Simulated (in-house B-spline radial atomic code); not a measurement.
# Fm⁴⁴⁺: binding energies from hole states

Wanted: ΔSCF binding energies of Fm⁴⁴⁺.

The numbers are computed with in-house B-spline radial atomic code version 1 (Dirac-Hartree-Fock, average of configuration, Fermi nucleus, basis-set limit), except any that are marked as measured or tabulated.

## 1. The atom as given

| Property | Result |
| --- | --- |
| element | fermium (Z = 100) |
| charge | +44 |
| electrons | 56 |
| configuration | [Kr] 4d10 4f10 |
| Hamiltonian | Dirac-Coulomb |
| nucleus | Fermi, rms radius 5.885 fm |

The outer shells:

[Kr] 4d10 4f10
```
[Kr] core
4d [↑↓][↑↓][↑↓][↑↓][↑↓]
4f [↑↓][↑↓][↑↓][↑ ][↑ ][↑ ][↑ ]
```

The boxes draw the filling by Hund's rule, which heavy ions in jj coupling don't follow; these runs average over all states of the configuration.

The run's settings:

```ini
Z = 100
electrons = 56.0
configuration = [Kr] 4d10 4f10
hamiltonian = dirac
method = hf
spin_polarised = False
nucleus = fermi
rms_radius = 5.885171946257791
mass_number = 257
atomic_mass = 257.095105419
speed_of_light = 137.035999084
```

The reference is known from an earlier run: -33729.891584 hartree in all. Up to eight levels, counted from the top:

| orbital | occupation | energy (eV) | <r> (bohr) |
| --- | --- | --- | --- |
| 3d5/2 | 6 | -6285.21 | 0.1263 |
| 4s1/2 | 2 | -3618.11 | 0.2730 |
| 4p1/2 | 2 | -3420.57 | 0.2692 |
| 4p3/2 | 4 | -3011.20 | 0.3023 |
| 4d3/2 | 4 | -2701.92 | 0.2931 |
| 4d5/2 | 6 | -2626.35 | 0.3025 |
| 4f5/2 | 4.28571 | -2240.37 | 0.2786 |
| 4f7/2 | 5.71429 | -2218.65 | 0.2828 |

## 2. The 3d5/2 hole

In configurations, a minus sign after the shell means j = l − 1/2 and a plus sign j = l + 1/2; the count of electrons follows.

Changes to the settings of step 1:

```diff
@@ -1,4 +1,4 @@
 Z = 100
-electrons = 56.0
-configuration = [Kr] 4d10 4f10
+electrons = 55.0
+configuration = 1s2 2s2 2p6 3s2 3p6 3d-4 3d+5 4s2 4p6 4d10 4f10
 hamiltonian = dirac
```

Results of the run (chosen fields of its result record, rounded):

```text
{
  "status": "converged",
  "iterations": 8,
  "energy [hartree]": {"total": -33499.5729739, "kinetic": 43415.5033891, "nuclear": -84652.2574589, "coulomb": 8193.52052791, "exact_exchange": -456.339431992},
  "breit [hartree]": {"gaunt": 55.87977, "retardation": -5.764237, "frequency_dependence": -1.496878},
  "qed [hartree]": {"self_energy": 49.09806, "uehling": -14.05574, "wichmann_kroll": 0.8163992},
  "recoil [hartree]": 0.0398922,
  "total_with_corrections [hartree]": -33415.055706,
  "orbitals [hartree, bohr; first row names the columns]": [
    ["name", "occ", "eps", "<r>"],
    ["1s1/2", 2.0, -5329.5543, 0.012005],
    ["2s1/2", 2.0, -1094.1164, 0.049429],
    ["2p1/2", 2.0, -1060.0846, 0.039541],
    ["2p3/2", 4.0, -844.56449, 0.050849],
    ["3s1/2", 2.0, -337.21042, 0.12855],
    ["3p1/2", 2.0, -321.93163, 0.12011],
    ["3p3/2", 4.0, -269.77916, 0.13988],
    ["3d3/2", 4.0, -246.65677, 0.11994],
    ["3d5/2", 5.0, -236.62353, 0.12622],
    ["4s1/2", 2.0, -136.47157, 0.27112],
    ["4p1/2", 2.0, -129.27221, 0.26711],
    ["4p3/2", 4.0, -113.92111, 0.29979],
    ["4d3/2", 4.0, -102.68705, 0.28989],
    ["4d5/2", 6.0, -99.782526, 0.29871],
    ["4f5/2", 4.2857, -85.813014, 0.27398],
    ["4f7/2", 5.7143, -84.891171, 0.27852]
  ],
  "sum_r [bohr^k]": {"-1": 846.8176, "1": 10.56623, "2": 2.954928},
  "energy_minus_base [hartree]": 230.31861,
  "energy_minus_base_with_corrections [hartree]": 229.989917
}
```

Wall time 1.2 s (1 thread, shared host).

energy_minus_base is the energy less that of the reference run.

Radial density 4πr²n(r) and radial functions P(r) = rR(r):

| r (bohr) | 4πr²n | 3d5/2 | 4f7/2 |
| --- | --- | --- | --- |
| 0.00103 | 37.70 | 0.0001 | 0.0000 |
| 0.00148 | 56.94 | 0.0003 | 0.0000 |
| 0.00214 | 82.94 | 0.0007 | 0.0000 |
| 0.00308 | 113.4 | 0.0021 | 0.0000 |
| 0.00443 | 142.8 | 0.0057 | 0.0000 |
| 0.00638 | 161.3 | 0.0155 | 0.0001 |
| 0.00919 | 159.8 | 0.0409 | 0.0005 |
| 0.0132 | 144.8 | 0.1033 | 0.0017 |
| 0.0190 | 144.7 | 0.2487 | 0.0063 |
| 0.0274 | 177.2 | 0.5568 | 0.0219 |
| 0.0395 | 195.1 | 1.1176 | 0.0706 |
| 0.0568 | 163.0 | 1.9237 | 0.2036 |
| 0.0818 | 166.8 | 2.6991 | 0.5122 |
| 0.118 | 177.8 | 2.8458 | 1.0691 |
| 0.170 | 116.7 | 2.0265 | 1.7324 |
| 0.244 | 126.7 | 0.8615 | 2.0237 |
| 0.352 | 81.51 | 0.1842 | 1.5422 |
| 0.506 | 12.34 | 0.0191 | 0.6590 |
| 0.729 | 0.2837 | 0.0012 | 0.1200 |
| 1.05 | 0.0005284 | 0.0000 | 0.0063 |

Clear maxima of the radial density (full grid of the record): 0.0077, 0.040, 0.098, 0.24 bohr.

X-ray form factor of the spherical density:

| sinθ/λ (1/Å) | f (electrons) |
| --- | --- |
| 0 | 55.000 |
| 0.1 | 54.783 |
| 0.2 | 54.139 |
| 0.3 | 53.089 |
| 0.4 | 51.669 |
| 0.6 | 47.905 |
| 0.8 | 43.295 |
| 1 | 38.327 |
| 1.4 | 28.976 |
| 1.8 | 21.982 |
| 2.5 | 15.553 |
| 4 | 10.147 |
| 6 | 5.895 |

## 3. The 4s hole

Changes to the settings of step 2:

```diff
@@ -2,3 +2,3 @@
 electrons = 55.0
-configuration = 1s2 2s2 2p6 3s2 3p6 3d-4 3d+5 4s2 4p6 4d10 4f10
+configuration = 1s2 2s2 2p6 3s2 3p6 3d10 4s1 4p6 4d10 4f10
 hamiltonian = dirac
```

Results of the run:

```text
{
  "status": "converged",
  "iterations": 8,
  "energy [hartree]": {"total": -33597.06247, "kinetic": 43447.8471163, "nuclear": -84864.0875036, "coulomb": 8279.48732963, "exact_exchange": -460.309412306},
  "breit [hartree]": {"gaunt": 56.06104, "retardation": -5.797365, "frequency_dependence": -1.504329},
  "qed [hartree]": {"self_energy": 48.8687, "uehling": -13.98386, "wichmann_kroll": 0.8125017},
  "recoil [hartree]": 0.03952511,
  "total_with_corrections [hartree]": -33512.5662535,
  "orbitals [hartree, bohr; first row names the columns]": [
    ["name", "occ", "eps", "<r>"],
    ["1s1/2", 2.0, -5326.5901, 0.012004],
    ["2s1/2", 2.0, -1090.8397, 0.049445],
    ["2p1/2", 2.0, -1056.7979, 0.039543],
    ["2p3/2", 4.0, -841.46997, 0.050876],
    ["3s1/2", 2.0, -335.16376, 0.12894],
    ["3p1/2", 2.0, -319.71702, 0.12043],
    ["3p3/2", 4.0, -268.13971, 0.14026],
    ["3d3/2", 4.0, -244.34542, 0.12043],
    ["3d5/2", 6.0, -234.47322, 0.12614],
    ["4s1/2", 1.0, -135.98813, 0.27195],
    ["4p1/2", 2.0, -128.37771, 0.26827],
    ["4p3/2", 4.0, -113.20657, 0.30121],
    ["4d3/2", 4.0, -102.06059, 0.29152],
    ["4d5/2", 6.0, -99.245155, 0.30078],
    ["4f5/2", 4.2857, -85.238138, 0.27626],
    ["4f7/2", 5.7143, -84.423235, 0.28042]
  ],
  "sum_r [bohr^k]": {"-1": 848.9342, "1": 10.47421, "2": 2.921789},
  "energy_minus_base [hartree]": 132.829114,
  "energy_minus_base_with_corrections [hartree]": 132.479369
}
```

Run time: 1.1 s. Hardware: 1 thread, shared host.

## 4. The 4p1/2 hole

Changes to the settings of step 3:

```diff
@@ -2,3 +2,3 @@
 electrons = 55.0
-configuration = 1s2 2s2 2p6 3s2 3p6 3d10 4s1 4p6 4d10 4f10
+configuration = 1s2 2s2 2p6 3s2 3p6 3d10 4s2 4p-1 4p+4 4d10 4f10
 hamiltonian = dirac
```

Results of the run:

```text
{
  "status": "converged",
  "iterations": 8,
  "energy [hartree]": {"total": -33604.3308491, "kinetic": 43458.555526, "nuclear": -84878.9646681, "coulomb": 8276.80835344, "exact_exchange": -460.730060484},
  "breit [hartree]": {"gaunt": 55.94109, "retardation": -5.787885, "frequency_dependence": -1.509411},
  "qed [hartree]": {"self_energy": 49.04918, "uehling": -14.03594, "wichmann_kroll": 0.8150744},
  "recoil [hartree]": 0.039838,
  "total_with_corrections [hartree]": -33519.8188979,
  "orbitals [hartree, bohr; first row names the columns]": [
    ["name", "occ", "eps", "<r>"],
    ["1s1/2", 2.0, -5326.8967, 0.012004],
    ["2s1/2", 2.0, -1091.0292, 0.049437],
    ["2p1/2", 2.0, -1056.8314, 0.039547],
    ["2p3/2", 4.0, -841.5998, 0.050873],
    ["3s1/2", 2.0, -335.32178, 0.12882],
    ["3p1/2", 2.0, -319.64794, 0.12054],
    ["3p3/2", 4.0, -268.21261, 0.14025],
    ["3d3/2", 4.0, -244.36657, 0.12041],
    ["3d5/2", 6.0, -234.53149, 0.12613],
    ["4s1/2", 2.0, -135.63659, 0.27215],
    ["4p1/2", 1.0, -128.76246, 0.26804],
    ["4p3/2", 4.0, -113.40443, 0.30097],
    ["4d3/2", 4.0, -101.88855, 0.29168],
    ["4d5/2", 6.0, -99.3222, 0.30066],
    ["4f5/2", 4.2857, -85.191871, 0.27622],
    ["4f7/2", 5.7143, -84.462859, 0.28036]
  ],
  "sum_r [bohr^k]": {"-1": 849.0843, "1": 10.47642, "2": 2.922467},
  "energy_minus_base [hartree]": 125.560734,
  "energy_minus_base_with_corrections [hartree]": 125.226725
}
```

Run time: 1.1 s. Hardware: 1 thread, shared host.

## 5. The 4p3/2 hole

Changes to the settings of step 4:

```diff
@@ -2,3 +2,3 @@
 electrons = 55.0
-configuration = 1s2 2s2 2p6 3s2 3p6 3d10 4s2 4p-1 4p+4 4d10 4f10
+configuration = 1s2 2s2 2p6 3s2 3p6 3d10 4s2 4p-2 4p+3 4d10 4f10
 hamiltonian = dirac
```

Results of the run:

```text
{
  "status": "converged",
  "iterations": 8,
  "energy [hartree]": {"total": -33619.3357025, "kinetic": 43519.4384818, "nuclear": -84967.8033899, "coulomb": 8290.56840498, "exact_exchange": -461.539199431},
  "breit [hartree]": {"gaunt": 56.08215, "retardation": -5.789281, "frequency_dependence": -1.479674},
  "qed [hartree]": {"self_energy": 49.05925, "uehling": -14.05033, "wichmann_kroll": 0.8160508},
  "recoil [hartree]": 0.03962606,
  "total_with_corrections [hartree]": -33534.6579202,
  "orbitals [hartree, bohr; first row names the columns]": [
    ["name", "occ", "eps", "<r>"],
    ["1s1/2", 2.0, -5326.2347, 0.012004],
    ["2s1/2", 2.0, -1090.6398, 0.049441],
    ["2p1/2", 2.0, -1056.5435, 0.039543],
    ["2p3/2", 4.0, -841.17912, 0.05088],
    ["3s1/2", 2.0, -335.01812, 0.12886],
    ["3p1/2", 2.0, -319.49715, 0.12044],
    ["3p3/2", 4.0, -267.87075, 0.14043],
    ["3d3/2", 4.0, -244.10943, 0.12045],
    ["3d5/2", 6.0, -234.22407, 0.12616],
    ["4s1/2", 2.0, -135.50945, 0.27215],
    ["4p1/2", 2.0, -128.44688, 0.26833],
    ["4p3/2", 3.0, -113.32421, 0.301],
    ["4d3/2", 4.0, -101.98257, 0.29169],
    ["4d5/2", 6.0, -99.057347, 0.30099],
    ["4f5/2", 4.2857, -85.113947, 0.2766],
    ["4f7/2", 5.7143, -84.266828, 0.28074]
  ],
  "sum_r [bohr^k]": {"-1": 849.9729, "1": 10.45088, "2": 2.906256},
  "energy_minus_base [hartree]": 110.555881,
  "energy_minus_base_with_corrections [hartree]": 110.387703
}
```

It took 1.2 s on 1 thread, shared host.

## 6. The 4d3/2 hole

Changes to the settings of step 5:

```diff
@@ -2,3 +2,3 @@
 electrons = 55.0
-configuration = 1s2 2s2 2p6 3s2 3p6 3d10 4s2 4p-2 4p+3 4d10 4f10
+configuration = 1s2 2s2 2p6 3s2 3p6 3d10 4s2 4p6 4d-3 4d+6 4f10
 hamiltonian = dirac
```

Results of the run:

```text
{
  "status": "converged",
  "iterations": 8,
  "energy [hartree]": {"total": -33630.7161323, "kinetic": 43532.3695856, "nuclear": -84988.1122393, "coulomb": 8287.28598847, "exact_exchange": -462.259467092},
  "breit [hartree]": {"gaunt": 56.14087, "retardation": -5.80625, "frequency_dependence": -1.501599},
  "qed [hartree]": {"self_energy": 49.09387, "uehling": -14.0505, "wichmann_kroll": 0.8160946},
  "recoil [hartree]": 0.03969456,
  "total_with_corrections [hartree]": -33545.9839529,
  "orbitals [hartree, bohr; first row names the columns]": [
    ["name", "occ", "eps", "<r>"],
    ["1s1/2", 2.0, -5326.1138, 0.012005],
    ["2s1/2", 2.0, -1090.7402, 0.049442],
    ["2p1/2", 2.0, -1056.5406, 0.039544],
    ["2p3/2", 4.0, -841.32992, 0.050878],
    ["3s1/2", 2.0, -335.13861, 0.12883],
    ["3p1/2", 2.0, -319.57173, 0.12042],
    ["3p3/2", 4.0, -268.02227, 0.14028],
    ["3d3/2", 4.0, -244.13033, 0.12058],
    ["3d5/2", 6.0, -234.35156, 0.12614],
    ["4s1/2", 2.0, -135.72721, 0.27216],
    ["4p1/2", 2.0, -128.29688, 0.26831],
    ["4p3/2", 4.0, -113.34791, 0.30107],
    ["4d3/2", 3.0, -102.028, 0.29148],
    ["4d5/2", 6.0, -99.247309, 0.30084],
    ["4f5/2", 4.2857, -85.02214, 0.2764],
    ["4f7/2", 5.7143, -84.359099, 0.28065]
  ],
  "sum_r [bohr^k]": {"-1": 850.176, "1": 10.45724, "2": 2.909466},
  "energy_minus_base [hartree]": 99.1754512,
  "energy_minus_base_with_corrections [hartree]": 99.0616699
}
```

Wall time 1.2 s (1 thread, shared host).

## 7. The 4d5/2 hole

Changes to the settings of step 6:

```diff
@@ -2,3 +2,3 @@
 electrons = 55.0
-configuration = 1s2 2s2 2p6 3s2 3p6 3d10 4s2 4p6 4d-3 4d+6 4f10
+configuration = 1s2 2s2 2p6 3s2 3p6 3d10 4s2 4p6 4d-4 4d+5 4f10
 hamiltonian = dirac
```

Results of the run:

```text
{
  "status": "converged",
  "iterations": 8,
  "energy [hartree]": {"total": -33633.4809103, "kinetic": 43540.8981524, "nuclear": -85002.9218594, "coulomb": 8290.97918041, "exact_exchange": -462.436383717},
  "breit [hartree]": {"gaunt": 56.1809, "retardation": -5.80649, "frequency_dependence": -1.499402},
  "qed [hartree]": {"self_energy": 49.08726, "uehling": -14.05029, "wichmann_kroll": 0.8160833},
  "recoil [hartree]": 0.03969419,
  "total_with_corrections [hartree]": -33548.7131533,
  "orbitals [hartree, bohr; first row names the columns]": [
    ["name", "occ", "eps", "<r>"],
    ["1s1/2", 2.0, -5325.9634, 0.012005],
    ["2s1/2", 2.0, -1090.6212, 0.049443],
    ["2p1/2", 2.0, -1056.4772, 0.039548],
    ["2p3/2", 4.0, -841.16847, 0.050878],
    ["3s1/2", 2.0, -335.06413, 0.12884],
    ["3p1/2", 2.0, -319.5195, 0.12043],
    ["3p3/2", 4.0, -267.9383, 0.14028],
    ["3d3/2", 4.0, -244.1489, 0.12044],
    ["3d5/2", 6.0, -234.2184, 0.1263],
    ["4s1/2", 2.0, -135.68836, 0.27219],
    ["4p1/2", 2.0, -128.50563, 0.26835],
    ["4p3/2", 4.0, -113.19901, 0.30118],
    ["4d3/2", 4.0, -102.02359, 0.29166],
    ["4d5/2", 5.0, -99.193891, 0.30079],
    ["4f5/2", 4.2857, -85.125121, 0.27658],
    ["4f7/2", 5.7143, -84.21778, 0.28068]
  ],
  "sum_r [bohr^k]": {"-1": 850.3241, "1": 10.45033, "2": 2.904898},
  "energy_minus_base [hartree]": 96.4106732,
  "energy_minus_base_with_corrections [hartree]": 96.3324694
}
```

Wall time 1.1 s (1 thread, shared host).

## 8. The 4f hole

Changes to the settings of step 7:

```diff
@@ -2,3 +2,3 @@
 electrons = 55.0
-configuration = 1s2 2s2 2p6 3s2 3p6 3d10 4s2 4p6 4d-4 4d+5 4f10
+configuration = 1s2 2s2 2p6 3s2 3p6 3d10 4s2 4p6 4d10 4f9
 hamiltonian = dirac
```

Results of the run:

```text
{
  "status": "converged",
  "iterations": 8,
  "energy [hartree]": {"total": -33648.1482647, "kinetic": 43556.6034008, "nuclear": -85029.5798776, "coulomb": 8288.83842315, "exact_exchange": -464.010210988},
  "breit [hartree]": {"gaunt": 56.24436, "retardation": -5.818179, "frequency_dependence": -1.500994},
  "qed [hartree]": {"self_energy": 49.09187, "uehling": -14.04974, "wichmann_kroll": 0.8160519},
  "recoil [hartree]": 0.03971641,
  "total_with_corrections [hartree]": -33563.325172,
  "orbitals [hartree, bohr; first row names the columns]": [
    ["name", "occ", "eps", "<r>"],
    ["1s1/2", 2.0, -5325.6904, 0.012005],
    ["2s1/2", 2.0, -1090.4622, 0.049448],
    ["2p1/2", 2.0, -1056.2573, 0.039552],
    ["2p3/2", 4.0, -841.04149, 0.050888],
    ["3s1/2", 2.0, -335.20106, 0.12886],
    ["3p1/2", 2.0, -319.62278, 0.12046],
    ["3p3/2", 4.0, -268.08326, 0.14031],
    ["3d3/2", 4.0, -244.21689, 0.12046],
    ["3d5/2", 6.0, -234.36069, 0.12617],
    ["4s1/2", 2.0, -135.85468, 0.27208],
    ["4p1/2", 2.0, -128.59809, 0.26824],
    ["4p3/2", 4.0, -113.41181, 0.30097],
    ["4d3/2", 4.0, -102.05941, 0.29153],
    ["4d5/2", 6.0, -99.246628, 0.30077],
    ["4f5/2", 3.8571, -85.248023, 0.27622],
    ["4f7/2", 5.1429, -84.435146, 0.28038]
  ],
  "sum_r [bohr^k]": {"-1": 850.5907, "1": 10.46693, "2": 2.916087},
  "energy_minus_base [hartree]": 81.7433189,
  "energy_minus_base_with_corrections [hartree]": 81.7204507
}
```

Run time: 1.2 s. Hardware: 1 thread, shared host.

## 9. Results

| hole | ΔSCF (eV) | with Breit, QED, recoil (eV) | −ε of the parent (eV) | −ε less ΔSCF (eV) |
| --- | --- | --- | --- | --- |
| 3d5/2 | 6267.29 | 6258.34 | 6285.21 | 17.92 |
| 4s | 3614.46 | 3604.95 | 3618.11 | 3.65 |
| 4p1/2 | 3416.68 | 3407.59 | 3420.57 | 3.89 |
| 4p3/2 | 3008.38 | 3003.80 | 3011.20 | 2.82 |
| 4d3/2 | 2698.70 | 2695.61 | 2701.92 | 3.22 |
| 4d5/2 | 2623.47 | 2621.34 | 2626.35 | 2.89 |
| 4f | 2224.35 | 2223.73 | - | - |

What this shows: Relaxation of the remaining electrons brings each binding energy under −ε, by 17.9 eV for 3d5/2 and 2.89 eV for 4d5/2. A dash stands where an open shell is averaged over j, so that no single parent level belongs to the hole. Values are for the free ion, measured from the vacuum level.
